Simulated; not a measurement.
# MnPt3: tests of the settings

This session on MnPt3 sets out to sweep the k-point mesh shifted by half a step.

Computed with an electronic-structure code (DFT PBEsol, scalar-relativistic, plane waves, PAW, unless a step's input says otherwise).

1 further run of the same task is left out (set aside as unsound or not needed). Runs told in other sessions of the task aren't counted.

### Step 1. The structure to begin with

The structure is cubic, space group Pm-3m (No. 221). Conventional cell: a = 3.897 Å, b = 3.897 Å, c = 3.897 Å, α = 90.00°, β = 90.00°, γ = 90.00°. Mn (site symmetry m-3m) is surrounded by 12 Pt at 2.76 Å. Around Pt (site symmetry 4/mmm) lie 4 Mn at 2.76 Å and 8 Pt at 2.76 Å.

As a file:

```
Mn Pt
1.0
     3.89700    0.00000    0.00000
     0.00000    3.89700    0.00000
     0.00000    0.00000    3.89700
Mn Pt
1 3
Cartesian
  0.0000 0.0000 0.0000
  0.0000 1.9485 1.9485
  1.9485 0.0000 1.9485
  1.9485 1.9485 0.0000
```

The structure comes from the Crystallography Open Database; it is used as listed.

### Step 2. The base input

File input.yaml:

```yaml
crystal:
  lattice:
    - [3.897, 0.0, 0.0]
    - [0.0, 3.897, 0.0]
    - [0.0, 0.0, 3.897]
  atoms:
    - { symbol: Mn, position: [0.0, 0.0, 0.0], spin: 4.1 }
    - { symbol: Pt, position: [0.0, 0.5, 0.5], spin: 0.13 }
    - { symbol: Pt, position: [0.5, 0.0, 0.5], spin: 0.13 }
    - { symbol: Pt, position: [0.5, 0.5, 0.0], spin: 0.13 }
basis:
  ecutwfc: 420
kpoints:
  mp_grid: { grid: [12, 12, 12] }
hamiltonian:
  xc: pbesol
scf:
  occupations: { method: gaussian, width: 0.1 }
output:
  forces: true
  stress: true
  eigenvalues: true
  populations: true
magnetization:
  spin_polarized: true
```

It was run beforehand and gave: -10255.3620 eV/atom at zero smearing, pressure -4.43 GPa, largest force 0.000 eV/Å, no gap on the mesh, site moments Mn +3.73, Pt +0.15 (×3) μB, in 11 SCF cycles and 70 s.

### Step 3. K-point mesh shifted by half a step set to 6×6×6

File input.yaml:

```yaml
crystal:
  lattice:
    - [3.897, 0.0, 0.0]
    - [0.0, 3.897, 0.0]
    - [0.0, 0.0, 3.897]
  atoms:
    - { symbol: Mn, position: [0.0, 0.0, 0.0], spin: 4.11 }
    - { symbol: Pt, position: [0.0, 0.5, 0.5], spin: 0.16 }
    - { symbol: Pt, position: [0.5, 0.0, 0.5], spin: 0.16 }
    - { symbol: Pt, position: [0.5, 0.5, 0.0], spin: 0.16 }
basis:
  ecutwfc: 420
kpoints:
  mp_grid: { grid: [6, 6, 6], shift: [0.5, 0.5, 0.5] }
hamiltonian:
  xc: pbesol
scf:
  occupations: { method: gaussian, width: 0.1 }
output:
  forces: true
  stress: true
  eigenvalues: true
  populations: true
magnetization:
  spin_polarized: true
```

Run with:

```console
dft run input.yaml --threads 1 --pin off --max-ram 2560MiB --backend cpu --events-out ev --progress --plain --runs-dir out
```

The log of the run:

```text
Warning: RAYON_NUM_THREADS=1 ignored (pool sized by the plan → 1); use --threads N
Engine: dft, x86_64-unknown-linux-gnu
Pseudopotentials: kind: paw
Pseudopotential: Mn, paw, valence charge 15, recommended cutoff 420 eV (normal), Mn.paw
Pseudopotential: Pt, paw, valence charge 18, recommended cutoff 420 eV (normal), Pt.paw
Functional definition: PBEsol
  exchange = pbesol_x
  correlation = pbesol_c
Crystal: 4 atoms, lattice volume = 59.182 Å³
Basis set: ecut = 420 eV, 1189 PW (Γ), exchange–correlation on 54×54×54 points (8 copies of the dense FFT grid, shifted against one another)
Bands: 45, of which v1, the nominal top of the filled ones, is band 35 counted from 1 (34 counted from 0)
Symmetry: 48 space group operations
Space group: Pm-3m (ITA 221), of the structure as read, at distance tolerance 3.9e-5 Å
Magnetic group: BNS 221.92 (UNI 1594), of the structure as read, at distance tolerance 3.9e-5 Å
k-points: 10 of 216
Non-local potential: Mn, projectors of the file, l = 0: 3, l = 1: 2, l = 2: 3, l = 3: 1
Non-local potential: Pt, projectors of the file, l = 0: 3, l = 1: 2, l = 2: 2, l = 3: 1
PAW form: soft (Blöchl's): semilocal exchange-correlation on the pseudo side does not see the compensation charge
PAW frozen core: Mn, regenerated for the run's functional, and the local potential with it (the file was generated under x = pbe(κ = 0.804, μ = 0.2195149727645171), c = pbe(β = 0.06672455060314922))
PAW frozen core: Pt, regenerated for the run's functional, and the local potential with it (the file was generated under x = pbe(κ = 0.804, μ = 0.2195149727645171), c = pbe(β = 0.06672455060314922))
PAW one-centre angular grid: Mn, 590 points (default); XC on 64 Gauss nodes
PAW one-centre angular grid: Pt, 590 points (default); XC on 64 Gauss nodes
Initial density: superposition of atomic densities (chi_scale 0.1, normalization cell, long waves kept (reshape's long-wave potential 0.00 eV rms))
Starting moments: Σ|m| = 4.59 μB on 4 of 4 sites
Initial wavefunctions: pseudopotential atomic-orbital guess
Functional: x = pbesol(κ = 0.804, μ = 0.12345679012345678), c = pbesol(β = 0.046)
SCF iter   1: F=—  HF=-41022.814366 eV  |F-HF|=—  |Δ(HF+E_count)|=         —  Δρ=7.81e-2 (↑7.17e-2 ↓7.81e-2)  dr2=1.86e1  dr2_m=4.11e-2  M=4.258 μB ∫|m|=4.354 μB  β_m=0.30  ethr=3.10e-3  ⟨swp⟩=5.9  Hψ=2993  notcnv=0  defer=13
Mixer restart at iter 1: flushing history
preconditioner: auto → Resta (q_TF=auto, 2.799 Å⁻¹)  ε∞=11.1  [insulator: Δε(μ)=0.124 eV  Ē_g=9.225 eV  σ=0.100 eV  W_gap=0.59  n_scr=26 (ndim 8)  ℏωp=29.4 eV  f_vac=0.000  D(μ)=2.45/eV (n_scr^D=18)  ε∞_Penn≈11.1]
spin=Collinear: Resta preconditioning applied to the charge; magnetization (m = ρ↑ − ρ↓) channel mixes plain (no charge-response kernel on spin).
SCF iter   2: F=—  HF=-41022.360565 eV  |F-HF|=—  |Δ(HF+E_count)|=   4.54e-1  Δρ=4.66e-2 (↑3.62e-2 ↓4.66e-2)  dr2=6.31e0  dr2_m=2.34e-2  M=4.194 μB ∫|m|=4.334 μB  β_m=0.46  ethr=3.10e-3  ⟨swp⟩=2.4  Hψ=1576  notcnv=0  defer=77
preconditioner: auto → Kerker (q_TF=auto, 2.799 Å⁻¹)  [metal: Δε(μ)=0.030 eV  Ē_g=9.235 eV  σ=0.100 eV  W_gap=0.17  n_scr=26 (ndim 8)  ℏωp=29.4 eV  f_vac=0.000  D(μ)=2.75/eV (n_scr^D=26)]
spin=Collinear: Kerker preconditioning applied to the charge; magnetization (m = ρ↑ − ρ↓) channel mixes plain (no charge-response kernel on spin).
SCF iter   3: F=—  HF=-41021.551597 eV  |F-HF|=—  |Δ(HF+E_count)|=   8.09e-1  Δρ=1.29e-2 (↑1.10e-2 ↓1.29e-2)  dr2=5.76e-1  dr2_m=1.88e-3  M=4.167 μB ∫|m|=4.371 μB  β_m=0.52  ethr=3.10e-3  ⟨swp⟩=2.0  Hψ=1496  notcnv=0  defer=80
SCF iter   4: F=—  HF=-41021.397607 eV  |F-HF|=—  |Δ(HF+E_count)|=   1.54e-1  Δρ=6.99e-3 (↑6.78e-3 ↓6.99e-3)  dr2=6.73e-2  dr2_m=4.60e-4  M=4.134 μB ∫|m|=4.369 μB  β_m=0.76  ethr=8.34e-4  ⟨swp⟩=2.4  Hψ=1344  notcnv=0  defer=74
SCF iter   5: F=—  HF=-41021.452230 eV  |F-HF|=—  |Δ(HF+E_count)|=   5.46e-2  Δρ=3.64e-3 (↑1.45e-3 ↓3.64e-3)  dr2=1.33e-2  dr2_m=9.65e-4  M=4.101 μB ∫|m|=4.352 μB  β_m=0.88  ethr=9.76e-5  ⟨swp⟩=2.0  Hψ=1550  notcnv=0  defer=74
SCF iter   6: F=—  HF=-41021.458065 eV  |F-HF|=—  |Δ(HF+E_count)|=   5.83e-3  Δρ=1.72e-3 (↑1.72e-3 ↓4.11e-4)  dr2=1.66e-3  dr2_m=3.12e-4  M=4.104 μB ∫|m|=4.359 μB  β_m=0.94  ethr=1.92e-5  ⟨swp⟩=2.0  Hψ=1622  notcnv=0  defer=74
SCF iter   7: F=—  HF=-41021.458090 eV  |F-HF|=—  |Δ(HF+E_count)|=   2.50e-5  Δρ=4.49e-4 (↑4.49e-4 ↓2.87e-4)  dr2=2.60e-4  dr2_m=4.47e-6  M=4.103 μB ∫|m|=4.359 μB  β_m=0.92  ethr=2.41e-6  ⟨swp⟩=1.6  Hψ=1032  notcnv=0  defer=74
SCF iter   8: F=—  HF=-41021.458040 eV  |F-HF|=—  |Δ(HF+E_count)|=   4.98e-5  Δρ=6.28e-5 (↑5.82e-5 ↓6.28e-5)  dr2=3.14e-6  dr2_m=1.33e-6  M=4.101 μB ∫|m|=4.357 μB  β_m=0.96  ethr=3.76e-7  ⟨swp⟩=2.0  Hψ=1275  notcnv=0  defer=74
SCF iter   9: F=—  HF=-41021.458043 eV  |F-HF|=—  |Δ(HF+E_count)|=   2.87e-6  Δρ=3.62e-5 (↑3.62e-5 ↓1.31e-5)  dr2=1.16e-6  dr2_m=1.80e-7  M=4.101 μB ∫|m|=4.357 μB  β_m=0.96  ethr=4.55e-9  ⟨swp⟩=2.2  Hψ=1294  notcnv=0  defer=74
SCF iter  10: F=—  HF=-41021.458043 eV  |F-HF|=—  |Δ(HF+E_count)|=   6.42e-8  Δρ=1.62e-5 (↑1.62e-5 ↓7.55e-6)  dr2=3.48e-7  dr2_m=2.15e-8  M=4.101 μB ∫|m|=4.357 μB  β_m=0.91  ethr=1.68e-9  ⟨swp⟩=1.1  Hψ=901  notcnv=0  defer=74
SCF iter  11: F=—  HF=-41021.458043 eV  |F-HF|=—  |Δ(HF+E_count)|=   3.90e-8  Δρ=1.84e-6 (↑1.84e-6 ↓1.06e-6)  dr2=3.59e-9  dr2_m=1.54e-10  M=4.101 μB ∫|m|=4.357 μB  β_m=0.95  ethr=5.04e-10  ⟨swp⟩=1.7  Hψ=998  notcnv=0  defer=74
SCF iter  12: F=-41021.458043 eV  HF=-41021.458043 eV  |F-HF|=6.55e-11  |Δ(HF+E_count)|=  3.49e-10  Δρ=2.92e-7 (↑2.12e-7 ↓2.92e-7)  dr2=1.44e-10  dr2_m=5.07e-12  M=4.101 μB ∫|m|=4.357 μB  ethr=5.21e-12  ⟨swp⟩=7.5  Hψ=3602  notcnv=0
SCF 1 converged in 12 iterations: F = -41021.458043 eV  dr2 = 1.44e-10
SCF converged after 12 iterations
Magnetization: 4.1011 μB (36.5506 up, 32.4494 down)
Absolute magnetization: 4.3596 μB (∫|ρ↑−ρ↓|, with the PAW one-centre terms)
Spin contamination: 0.2365 ħ² per cell (⟨S²⟩ above its minimum at these occupations)
Per-site moments (μB) at R_I (Å): [(3.692546021831724, 1.1366829895921402), (0.13725617107255889, 1.1366829895921402), (0.13725617107255866, 1.1366829895921402), (0.13725617107255794, 1.1366829895921402)]
Free energy (F): -41021.458043 eV
Harris-Foulkes:  -41021.458043 eV  (|F-HF|=6.55e-11)
Internal energy: -41021.443096 eV  (E = F + TS)
E sigma→0 (E₀):  -41021.450569 eV
Entropy (-TS):   -0.014947 eV (-3.737 meV/atom)
Fermi energy:    21.338457 eV
--- Per-component energies (eV) ---
  E_band       = -636.990740
  E_kinetic    = 2214.935302
  E_local      = -6253.068089  (includes V_loc(G=0)·N_el)
  E_nonlocal   = 855.395317
  E_hartree    = 2386.297055
  E_xc         = -893.648866
  E_vxc        = -1051.969280  (∫ρ·V_xc dr)
  E_paw        = -29222.053121  (= ΣΔE_a)
  E_vpaw       = -1174.878795  (= ΣTr[D̂ρ^β])
  E_aug_tail   = 0.000526  (compensation charges beyond the density's cutoff)
  E_ewald      = -10110.331814
  E_core_change = 1.030594  (= ΣΔE_core)
  E_smearing   = -0.014947  (= −TS)
  E_closure    = -0.000000  (closes the sum)
  Σ components = -41021.458043   (vs F -41021.458043, Δ=0.00e0)
--- Forces (eV/Å), atoms counted from 1 ---
  atom   1  Mn    -0.00000000     0.00000000     0.00000000
  atom   2  Pt     0.00000000     0.00000000    -0.00000000
  atom   3  Pt     0.00000000    -0.00000000     0.00000000
  atom   4  Pt     0.00000000     0.00000000     0.00000000
  max |Σ_I F_I| component: 3.56e-28 eV/Å
--- Stress (GPa, compression-positive) ---
       -4.757837       0.000000       0.000000
        0.000000      -4.757837       0.000000
        0.000000       0.000000      -4.757837
  P = ⅓ Tr σ = -4.7578 GPa (-47.578 kbar)
--- Band table (eV; the first three rows and the last of 20) ---
  k-point 0 ↑: bands = ["-77.2091", "-77.1751", "-77.1751", "-59.3705", "-31.5718", "-31.5500", "-31.5500", "-31.3353", "-31.3353", "-31.3204", "-31.2514", "-31.2300", "-31.2300", "-28.2305", "-28.2292", "-28.2292", "11.7684", "14.5001", "15.0777", "15.0777", "15.2541", "15.3121", "15.3121", "17.8639", "18.0815", "18.0815", "19.7091", "19.7091", "20.4485", "20.5734", "20.5734", "20.7874", "20.7874", "21.1579", "21.2642", "21.2642", "21.7879", "23.5077", "23.7385", "23.7385", "30.0185", "30.0185", "31.2859", "32.5691", "32.6051"]
  k-point 1 ↑: bands = ["-77.2051", "-77.1791", "-77.1751", "-59.3705", "-31.5605", "-31.5271", "-31.5003", "-31.3557", "-31.3449", "-31.3114", "-31.2926", "-31.2428", "-31.2426", "-28.2332", "-28.2304", "-28.2302", "12.4482", "14.9034", "15.2384", "15.5093", "15.5254", "15.7173", "15.8047", "17.5230", "18.3006", "18.3058", "19.1105", "19.1122", "19.3512", "19.5511", "19.8956", "20.2570", "20.3614", "20.4809", "21.0761", "21.1218", "21.6778", "21.7632", "25.4633", "25.4968", "29.4123", "29.5460", "31.5581", "31.8503", "33.1433"]
  k-point 2 ↑: bands = ["-77.1992", "-77.1850", "-77.1751", "-59.3705", "-31.5331", "-31.4969", "-31.4377", "-31.3822", "-31.3797", "-31.3244", "-31.3058", "-31.2661", "-31.2558", "-28.2355", "-28.2320", "-28.2312", "13.5855", "14.9719", "15.5997", "15.8907", "16.2921", "16.3680", "16.5740", "17.0652", "17.5932", "17.6946", "18.4193", "18.4460", "18.8883", "19.3285", "19.6052", "19.6522", "19.6629", "20.2403", "20.2425", "20.7457", "21.0435", "21.6448", "27.0965", "27.4015", "28.6567", "28.6647", "31.0265", "31.1242", "32.7961"]
  k-point 9 ↓: bands = ["-77.0925", "-77.0900", "-77.0900", "-55.3738", "-31.5805", "-31.3774", "-31.3760", "-31.3760", "-31.1748", "-31.1748", "-31.1014", "-31.1014", "-31.1002", "-24.3123", "-24.3114", "-24.3114", "14.5925", "14.8778", "14.8778", "14.9900", "17.4871", "17.4871", "17.7581", "18.1006", "18.6049", "18.6049", "19.1874", "19.1874", "19.8058", "20.0814", "20.0814", "20.9008", "21.6103", "22.3278", "22.3278", "23.2076", "23.2076", "23.8181", "23.8346", "23.8346", "27.4055", "27.4055", "28.2277", "30.0672", "36.4431"]
--- Löwdin populations: 4 sites ---
  site symbol       q [e]    m [muB]
     0     Mn     14.4713     3.7866
     1     Pt     17.9508     0.1288
     2     Pt     17.9508     0.1288
     3     Pt     17.9508     0.1288
  spilling = 0.009803 (of n_electrons = 69.000000)
```

It took 9.7 s on 1 thread of Intel Xeon at 2.50GHz (Skylake/Cascade Lake), shared host; peak memory 0.4 GiB.

This run gives -10255.3626 eV/atom at zero smearing, pressure -4.76 GPa and no gap on the mesh. Site moments in spheres: Mn +3.69, Pt +0.14 (×3) μB; cell moment 4.10 μB.

(Continued in part 2 of 2.)
